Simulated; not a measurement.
**Hf3Br: a closer look at a trial structure**

The task, for Hf3Br: see whether it has a gap, which orbitals make up the states near it and how charge is shared.

Computed with an electronic-structure code (DFT PBE, scalar-relativistic, plane waves, PAW, unless a step's input says otherwise).

1 further run of the same task is left out (it didn't finish).

### 1 The structure to begin with

It takes space group P-6m2 (No. 187, hexagonal). The conventional cell has a = 3.287 Å, b = 3.287 Å, c = 9.368 Å, α = 90.00°, β = 90.00°, γ = 120.00°. Hf (site symmetry -6m2) is surrounded by 12 Hf at 3.10 to 3.29 Å. Around Hf (site symmetry 3m) lie 3 Br at 2.93 Å and 9 Hf at 3.10 to 3.29 Å. Br (site symmetry -6m2) is surrounded by 6 Hf at 2.93 Å.

Coordinates:

```cif
data_structure
_symmetry_space_group_name_H-M 'P-6m2'
_symmetry_Int_Tables_number 187
_cell_length_a 3.2866
_cell_length_b 3.2866
_cell_length_c 9.3676
_cell_angle_alpha 90.000
_cell_angle_beta 90.000
_cell_angle_gamma 120.000
_cell_volume 87.63
loop_
_atom_site_label
_atom_site_type_symbol
_atom_site_symmetry_multiplicity
_atom_site_Wyckoff_symbol
_atom_site_fract_x
_atom_site_fract_y
_atom_site_fract_z
_atom_site_occupancy
Hf1 Hf 1 a 0.00000 0.00000 0.00000 1
Hf2 Hf 2 i 0.66667 0.33333 0.73881 1
Br1 Br 1 b 0.00000 0.00000 0.50000 1
```

The cell was relaxed beforehand at this level, from a database cell with other species swapped in; it is a trial structure. At a tolerance of 0.05 Å it has space group P-6m2 (No. 187); it has 21.91 Å³/atom, an uncorrected energy of -0.15 eV/atom over the elements.

### 2 Bands, states and charges

input.yaml reads:

```yaml
crystal:
  lattice:
    - [3.2865602417, 0.0, 0.0]
    - [-1.6432801208, 2.8462446603, 0.0]
    - [0.0, 0.0, 9.3676334782]
  atoms:
    - { symbol: Hf, position: [0.0, 0.0, 0.0] }
    - { symbol: Hf, position: [0.6666666667, 0.3333333333, 0.7388081725] }
    - { symbol: Hf, position: [0.6666666667, 0.3333333333, 0.2611918275] }
    - { symbol: Br, position: [0.0, 0.0, 0.5] }
basis:
  ecutwfc: 420
kpoints:
  mp_grid: { grid: [18, 18, 6] }
  band_path:
    path:
      - [[0.0, 0.0, 0.0], [0.5, 0.0, 0.0], [0.33333333, 0.33333333, 0.0], [0.0, 0.0, 0.0], [0.0, 0.0, 0.5], [0.5, 0.0, 0.5], [0.33333333, 0.33333333, 0.5], [0.0, 0.0, 0.5]]
      - [[0.5, 0.0, 0.5], [0.5, 0.0, 0.0]]
      - [[0.33333333, 0.33333333, 0.5], [0.33333333, 0.33333333, 0.0]]
    npoints: 14
hamiltonian:
  xc: pbe
scf:
  occupations: { method: gaussian, width: 0.1 }
  n_extra_bands: 10
output:
  forces: true
  stress: true
  eigenvalues: true
  populations: true
  dos: { projected: true, de: 0.02, nscf_kmesh: { grid: [22, 22, 8] } }
  bader: true
  write_density: true
  write_potential: true
  elf: true
  volumetric_format: npy
```

The run is started by

```bash
$ dft run input.yaml --threads 1 --pin off --max-ram 2560MiB --backend cpu --events-out ev --progress --plain --runs-dir out
```

Log:

```text
Warning: RAYON_NUM_THREADS=1 ignored (pool sized by the plan → 1); use --threads N
scf.n_extra_bands = 10 over 43 filled bands (N_el = 85.0): the run solves 53 bands
Engine: dft, x86_64-unknown-linux-gnu
Pseudopotentials: kind: paw
Pseudopotential: Hf, paw, valence charge 26, recommended cutoff 420 eV (normal), Hf.paw
Pseudopotential: Br, paw, valence charge 7, recommended cutoff 420 eV (normal), Br.paw
Functional definition: PBE
  parameter kappa = 0.804
  parameter beta = 0.06672455060314922
  exchange = pbe_x(kappa = kappa, mu = beta*pi^2/3)
  correlation = pbe_c(beta = beta)
Crystal: 4 atoms, lattice volume = 87.628 Å³
Basis set: ecut = 420 eV, 1783 PW (Γ), exchange–correlation on 48×48×128 points (8 copies of the dense FFT grid, shifted against one another)
Bands: 53, of which v1, the nominal top of the filled ones, is band 43 counted from 1 (42 counted from 0)
Symmetry: 12 space group operations
Space group: P-6m2 (ITA 187), of the structure as read, at distance tolerance 4.4e-5 Å
k-points: 148 of 1944 (time reversal used)
Non-local potential: Hf, projectors of the file, l = 0: 3, l = 1: 2, l = 2: 2, l = 3: 3
Non-local potential: Br, projectors of the file, l = 0: 2, l = 1: 2, l = 2: 2
PAW form: soft (Blöchl's): semilocal exchange-correlation on the pseudo side does not see the compensation charge
PAW one-centre angular grid: Hf, 590 points (default); XC on 64 Gauss nodes
PAW one-centre angular grid: Br, 110 points (default); XC on 64 Gauss nodes
Initial density: superposition of atomic densities (neutral atoms: chi_scale 0, normalization atom), corrected by the library's trained network
Initial wavefunctions: pseudopotential atomic-orbital guess
Functional: x = pbe(κ = 0.804, μ = 0.2195149727645171), c = pbe(β = 0.06672455060314922)
SCF iter   1: F=—  HF=-49947.915075 eV  |F-HF|=—  |Δ(HF+E_count)|=         —  Δρ=6.50e-3  dr2=2.52e-1  ethr=1.77e-3  ⟨swp⟩=6.0  Hψ=25460  notcnv=0  defer=35
preconditioner: auto → Kerker (q_TF=auto, 2.714 Å⁻¹)  [metal: Δε(μ)=0.007 eV  Ē_g=17.331 eV  σ=0.100 eV  W_gap=0.04  n_scr=38 (ndim 8)  ℏωp=35.3 eV  f_vac=0.000  D(μ)=4.71/eV (n_scr^D=50)]
SCF iter   2: F=—  HF=-49947.903216 eV  |F-HF|=—  |Δ(HF+E_count)|=   1.19e-2  Δρ=3.65e-3  dr2=7.01e-2  ethr=2.96e-4  ⟨swp⟩=1.1  Hψ=9065  notcnv=0  defer=45
SCF iter   3: F=—  HF=-49947.899229 eV  |F-HF|=—  |Δ(HF+E_count)|=   3.99e-3  Δρ=1.49e-3  dr2=1.65e-2  ethr=8.25e-5  ⟨swp⟩=2.0  Hψ=8619  notcnv=0  defer=45
SCF iter   4: F=—  HF=-49947.896458 eV  |F-HF|=—  |Δ(HF+E_count)|=   2.77e-3  Δρ=9.44e-4  dr2=4.05e-3  ethr=1.94e-5  ⟨swp⟩=2.0  Hψ=11335  notcnv=0  defer=45
SCF iter   5: F=—  HF=-49947.895516 eV  |F-HF|=—  |Δ(HF+E_count)|=   9.41e-4  Δρ=4.88e-4  dr2=6.99e-4  ethr=4.77e-6  ⟨swp⟩=2.5  Hψ=12025  notcnv=0  defer=45
SCF iter   6: F=—  HF=-49947.895478 eV  |F-HF|=—  |Δ(HF+E_count)|=   3.84e-5  Δρ=2.85e-4  dr2=2.09e-4  ethr=8.22e-7  ⟨swp⟩=2.0  Hψ=12448  notcnv=0  defer=45
SCF iter   7: F=—  HF=-49947.895395 eV  |F-HF|=—  |Δ(HF+E_count)|=   8.29e-5  Δρ=1.77e-4  dr2=4.18e-5  ethr=2.46e-7  ⟨swp⟩=2.0  Hψ=13579  notcnv=0  defer=45
SCF iter   8: F=—  HF=-49947.895398 eV  |F-HF|=—  |Δ(HF+E_count)|=   3.57e-6  Δρ=4.57e-5  dr2=3.19e-6  ethr=4.92e-8  ⟨swp⟩=2.0  Hψ=13481  notcnv=0  defer=84
SCF iter   9: F=—  HF=-49947.895399 eV  |F-HF|=—  |Δ(HF+E_count)|=   7.66e-7  Δρ=1.99e-5  dr2=5.69e-7  ethr=3.75e-9  ⟨swp⟩=2.5  Hψ=13921  notcnv=0  defer=94
SCF iter  10: F=-49947.895399 eV  HF=-49947.895399 eV  |F-HF|=2.53e-8  |Δ(HF+E_count)|=   1.34e-7  Δρ=4.34e-6  dr2=2.73e-8  ethr=1.18e-10  ⟨swp⟩=13.7  Hψ=69164  notcnv=0
SCF 1 converged in 10 iterations: F = -49947.895399 eV  dr2 = 2.73e-8
NSCF: frozen V_eff on 129 k-points
NSCF: frozen V_eff on 260 k-points
SCF converged after 10 iterations
Free energy (F): -49947.895399 eV
Harris-Foulkes:  -49947.895399 eV  (|F-HF|=2.53e-8)
Internal energy: -49947.871955 eV  (E = F + TS)
E sigma→0 (E₀):  -49947.883677 eV
Entropy (-TS):   -0.023444 eV (-5.861 meV/atom)
Fermi energy:    17.929398 eV
--- Per-component energies (eV) ---
  E_band       = -11.114129
  E_kinetic    = 1405.456768
  E_local      = -18349.403013  (includes V_loc(G=0)·N_el)
  E_nonlocal   = -3663.223686
  E_hartree    = 8620.030815
  E_xc         = -1164.544320
  E_vxc        = -902.131971  (∫ρ·V_xc dr)
  E_paw        = -23028.539421  (= ΣΔE_a)
  E_vpaw       = 4258.131076  (= ΣTr[D̂ρ^β])
  E_aug_tail   = -0.000004  (compensation charges beyond the density's cutoff)
  E_ewald      = -13767.649095
  E_smearing   = -0.023444  (= −TS)
  E_closure    = 0.000000  (closes the sum)
  Σ components = -49947.895399   (vs F -49947.895399, Δ=0.00e0)
--- Forces (eV/Å), atoms counted from 1 ---
  atom   1  Hf    -0.00000000     0.00000000     0.00000000
  atom   2  Hf     0.00000000    -0.00000000     0.00398975
  atom   3  Hf     0.00000000    -0.00000000    -0.00398975
  atom   4  Br     0.00000000    -0.00000000     0.00000000
  max |Σ_I F_I| component: 1.80e-16 eV/Å
--- Stress (GPa, compression-positive) ---
       -0.010507       0.000000       0.000000
        0.000000      -0.010507       0.000000
        0.000000       0.000000      -0.034574
  P = ⅓ Tr σ = -0.0185 GPa (-0.185 kbar)
--- Band table (eV; the first three rows and the last of 148) ---
  k-point 0: bands = ["-44.4889", "-44.4876", "-43.8784", "-13.4126", "-13.3196", "-12.8869", "-12.8869", "-12.8810", "-12.8810", "-12.4629", "-12.3207", "-12.3207", "-0.6772", "5.5107", "5.5110", "5.5311", "5.5311", "5.5330", "5.5330", "5.5401", "5.5401", "5.5403", "5.5403", "5.5649", "5.5659", "5.6258", "5.6258", "6.1376", "6.1493", "6.1582", "6.1582", "6.1715", "6.1715", "6.1995", "9.5550", "11.4728", "14.1943", "14.5337", "14.5337", "14.8666", "18.3514", "18.6087", "18.6087", "18.9978", "18.9978", "19.0818", "19.2835", "19.2835", "20.3798", "20.3835", "20.3835", "21.7576", "21.7576"]
  k-point 1: bands = ["-44.4889", "-44.4876", "-43.8784", "-13.4166", "-13.3149", "-12.8868", "-12.8868", "-12.8811", "-12.8811", "-12.4636", "-12.3207", "-12.3207", "-0.6768", "5.5104", "5.5113", "5.5310", "5.5310", "5.5330", "5.5330", "5.5400", "5.5400", "5.5405", "5.5405", "5.5649", "5.5659", "5.6258", "5.6258", "6.1376", "6.1493", "6.1582", "6.1582", "6.1715", "6.1715", "6.1995", "9.5026", "11.6371", "13.9412", "14.5342", "14.5342", "14.9750", "18.2648", "18.6140", "18.6140", "18.9685", "18.9685", "19.1557", "19.2639", "19.2639", "20.4882", "20.4882", "20.5413", "21.7273", "21.7273"]
  k-point 2: bands = ["-44.4888", "-44.4876", "-43.8784", "-13.4237", "-13.3066", "-12.8865", "-12.8865", "-12.8813", "-12.8813", "-12.4649", "-12.3207", "-12.3207", "-0.6760", "5.5101", "5.5117", "5.5310", "5.5310", "5.5331", "5.5331", "5.5398", "5.5398", "5.5406", "5.5406", "5.5647", "5.5660", "5.6258", "5.6258", "6.1376", "6.1493", "6.1582", "6.1582", "6.1715", "6.1715", "6.1995", "9.4106", "12.0373", "13.4426", "14.5354", "14.5354", "15.1029", "18.1267", "18.6417", "18.6417", "18.8682", "18.8682", "19.2700", "19.2700", "19.2747", "20.6872", "20.6872", "20.8895", "21.6722", "21.6722"]
  k-point 147: bands = ["-44.4601", "-44.4600", "-43.8520", "-13.2856", "-13.2422", "-13.2342", "-13.1988", "-13.1860", "-13.1790", "-12.6014", "-12.5646", "-12.4566", "0.6259", "5.5166", "5.5180", "5.5215", "5.5283", "5.5320", "5.5338", "5.5402", "5.5441", "5.5451", "5.5490", "5.5743", "5.5747", "5.6111", "5.6111", "6.1484", "6.1548", "6.1558", "6.1649", "6.1664", "6.1688", "6.1836", "10.5658", "10.6762", "11.3930", "15.9937", "16.1606", "16.4118", "16.4771", "17.0862", "17.2808", "17.5574", "18.8421", "18.9397", "20.2475", "20.5227", "21.1549", "21.8088", "22.5301", "22.7292", "22.9679"]
--- Löwdin populations: 4 sites ---
  site symbol       q [e]
     0     Hf     25.8664
     1     Hf     25.9341
     2     Hf     25.9341
     3     Br      6.9623
  spilling = 0.003566 (of n_electrons = 85.000000)
--- Bader charges: 4 sites ---
  site symbol  charge [e]  shift [e]
     0     Hf      0.3403     0.0000
     1     Hf      0.2499     0.0000
     2     Hf      0.2499     0.0000
     3     Br     -0.8400     0.0000
  estimated error of the sums over rays = 4.5e-4 e
```

Wall time 2.8 min (1 thread of Intel Xeon Platinum 8488C (Sapphire Rapids), shared host); peak memory 1 GiB.

Per atom:

| atom | Löwdin electrons | Bader charge (e) | Bader volume (Å³) |
| --- | --- | --- | --- |
| Hf1 | 25.87 | +0.34 | 21.1 |
| Hf2 | 25.93 | +0.25 | 21.9 |
| Hf3 | 25.93 | +0.25 | 21.9 |
| Br4 | 6.96 | -0.84 | 22.8 |

The Löwdin counts miss 0.30 of the 85 electrons, which the atomic orbitals do not span, so they are no charges.

From bands.tsv, the levels nearest the Fermi level at the path's corners, in eV from the Fermi level:

| point | band 39 | band 40 | band 41 | band 42 | band 43 | band 44 | band 45 | band 46 |
| --- | --- | --- | --- | --- | --- | --- | --- | --- |
| Γ | -3.40 | -3.06 | 0.42 | 0.68 | 0.68 | 1.07 | 1.07 | 1.15 |
| M | -2.80 | -2.57 | -1.57 | -1.21 | 0.35 | 0.75 | 0.90 | 1.53 |
| K | -1.85 | -1.52 | -1.17 | -1.08 | -0.84 | -0.15 | 0.66 | 1.14 |
| Γ | -3.40 | -3.06 | 0.42 | 0.68 | 0.68 | 1.07 | 1.07 | 1.15 |
| A | -3.39 | -2.78 | 0.14 | 0.75 | 0.75 | 0.86 | 0.86 | 1.35 |
| L | -2.72 | -2.43 | -1.58 | -1.10 | 0.60 | 1.17 | 1.31 | 1.34 |
| H | -1.77 | -1.52 | -1.45 | -0.84 | -0.65 | -0.37 | 0.91 | 1.01 |
| A | -3.39 | -2.78 | 0.14 | 0.75 | 0.75 | 0.86 | 0.86 | 1.35 |
| L | -2.72 | -2.43 | -1.58 | -1.10 | 0.60 | 1.17 | 1.31 | 1.34 |
| M | -2.80 | -2.57 | -1.57 | -1.21 | 0.35 | 0.75 | 0.90 | 1.53 |
| H | -1.77 | -1.52 | -1.45 | -0.84 | -0.65 | -0.37 | 0.91 | 1.01 |
| K | -1.85 | -1.52 | -1.17 | -1.08 | -0.84 | -0.15 | 0.66 | 1.14 |

States per cell in windows of 1 eV, from dos.tsv and pdos.tsv (zero at the Fermi level):

| from | to | total | Hf 6s | Hf 5d | Br 4p |
| --- | --- | --- | --- | --- | --- |
| -8 | -7 | 1.68 | 0.19 | 0.18 | 1.27 |
| -7 | -6 | 1.67 | 0.12 | 0.26 | 1.24 |
| -6 | -5 | 0.86 | 0.18 | 0.09 | 0.55 |
| -5 | -4 | 1.62 | 0.39 | 0.23 | 0.96 |
| -4 | -3 | 1.57 | 0.49 | 0.62 | 0.41 |
| -3 | -2 | 2.86 | 0.50 | 2.14 | 0.11 |
| -2 | -1 | 3.19 | 0.18 | 2.80 | 0.05 |
| -1 | 0 | 2.90 | 0.12 | 2.58 | 0.05 |
| 0 | 1 | 4.36 | 0.23 | 3.67 | 0.09 |
| 1 | 2 | 5.04 | 0.18 | 4.31 | 0.12 |
| 2 | 3 | 2.79 | 0.12 | 2.37 | 0.09 |

The solved bands begin to run out at 3.7 eV, so nothing above is shown.

Below -8 eV lie 69 or so more states.

Density in a lattice plane of the grid's cell (edges 3.29 and 9.37 Å, at 1.000 of the third edge), which holds Hf and Br.

Ten even steps from ' ' (0.11 e/Å³) to '@' (35.53 e/Å³):
```
--..          ..
                
                
                
                
                
                
                
                
                
                
                
                
                
                
                
                
                
--..          ..
@@==          ==
```
Columns run along the first of these edges and rows up along the second, over one cell in 8 and 20 even steps from the bottom left corner. Atoms in the plane (fractional): Hf at (1.00, 0.00), Br at (1.00, 0.50).

ELF in the same plane.

Ten even steps from ' ' (0.02) to '@' (0.87):
```
@@%%--..==..--%%
--::..--++--..::
------::::::----
%%##--......--##
##++::::--::::++
==--..::--::..--
==--..........--
%%%%**::..::**%%
::##@@++..++@@##
  ::@@**..**@@::
::##@@++..++@@##
%%%%**::..::**%%
==--..........--
==--..::--::..--
##++::::--::::++
%%##--......--##
------::::::----
--::..--++--..::
@@%%--..==..--%%
%%@@**..::..**@@
```
Columns run along the first of these edges and rows up along the second, over one cell in 8 and 20 even steps from the bottom left corner. Atoms in the plane (fractional): Hf at (1.00, 0.00), Br at (1.00, 0.50).

Both are smooth fields of the valence electrons: close to the nuclei they are not physical.

Maxima of ELF outside the ion cores: 0.89 beside Br, off the lines to its neighbours, 0.8 Å from Br; 0.87 in the shell around Br, 0.8 Å from Br; 0.75 between the atoms, 2.0 Å from Hf.

(Continued in part 2 of 2.)
